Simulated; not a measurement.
Program: an electronic-structure code.

Input file:

```yaml
accuracy: low
crystal:
  lattice:
    - [5.403171, -3.14595, 0.0]
    - [5.403171, 3.14595, 0.0]
    - [-2.238939, 0.0, 8.721047]
  atoms:
    - { symbol: Ba, position: [0.85646526, 0.15066728, 0.23280726] }
    - { symbol: Ba, position: [0.15314604, 0.83943405, 0.75618209] }
    - { symbol: H, position: [0.35424603, 0.529062, 0.15356771] }
    - { symbol: H, position: [0.47488118, 0.26852856, 0.71642228] }
    - { symbol: H, position: [0.76117232, 0.57675145, 0.92277624] }
    - { symbol: H, position: [0.45819441, 0.31885164, 0.54402199] }
    - { symbol: H, position: [0.64083439, 0.60614518, 0.05340885] }
    - { symbol: H, position: [0.52847861, 0.62193414, 0.31337221] }
    - { symbol: H, position: [0.18322794, 0.41472483, 1.10064929] }
    - { symbol: O, position: [0.8626516, 0.91174479, 0.45534087] }
    - { symbol: O, position: [0.21363465, 0.04383268, 0.04922986] }
    - { symbol: O, position: [0.0552034, 0.23762651, 0.56642085] }
    - { symbol: O, position: [0.82695724, 0.93544939, 0.95880354] }
    - { symbol: O, position: [0.91338161, 0.72780854, 0.3394364] }
    - { symbol: O, position: [0.40200939, 0.00256088, 0.16788772] }
    - { symbol: O, position: [-0.04109049, 0.42888624, 0.65050941] }
    - { symbol: O, position: [0.66055592, 1.00416665, 0.83944221] }
    - { symbol: O, position: [0.62709784, 0.47967715, 0.38009603] }
    - { symbol: O, position: [0.34845937, 0.38814514, 0.09028972] }
    - { symbol: O, position: [0.4008401, 0.39751842, 0.64560202] }
    - { symbol: O, position: [0.64785712, 0.523228, 0.94012104] }
basis:
  ecutwfc: 420.0
kpoints:
  mp_grid: { grid: [2, 2, 1] }
hamiltonian:
  xc: pbe
scf:
  occupations: { method: fermi_dirac, width: 0.05 }
  lower_state_search: "off"
  max_iter: 95
md:
  timestep: 0.5
  n_steps: 25
  ensemble: nvt_langevin
  temperature: 1120.0
  initial_velocities: maxwell_boltzmann
  seed: 51161
  friction: 0.05
  pressure: 1.0
```

Run as:

```bash
$ dft run input.yaml --threads 1 --pin off --max-ram 3072MiB --backend cpu --events-out ev --progress --plain --runs-dir out
```

Does this input run?

The input was rejected before any iteration.

```
Error: invalid value for `md.pressure`: only applies to ensemble: npt_langevin — drop it or switch ensemble
```

Run time: the PBE dynamics run behind this (21 atoms in its input) lasted 0.03 s of wall time on one thread of Intel Xeon 6975P-C (Granite Rapids). The host was shared, and the program was a development build.
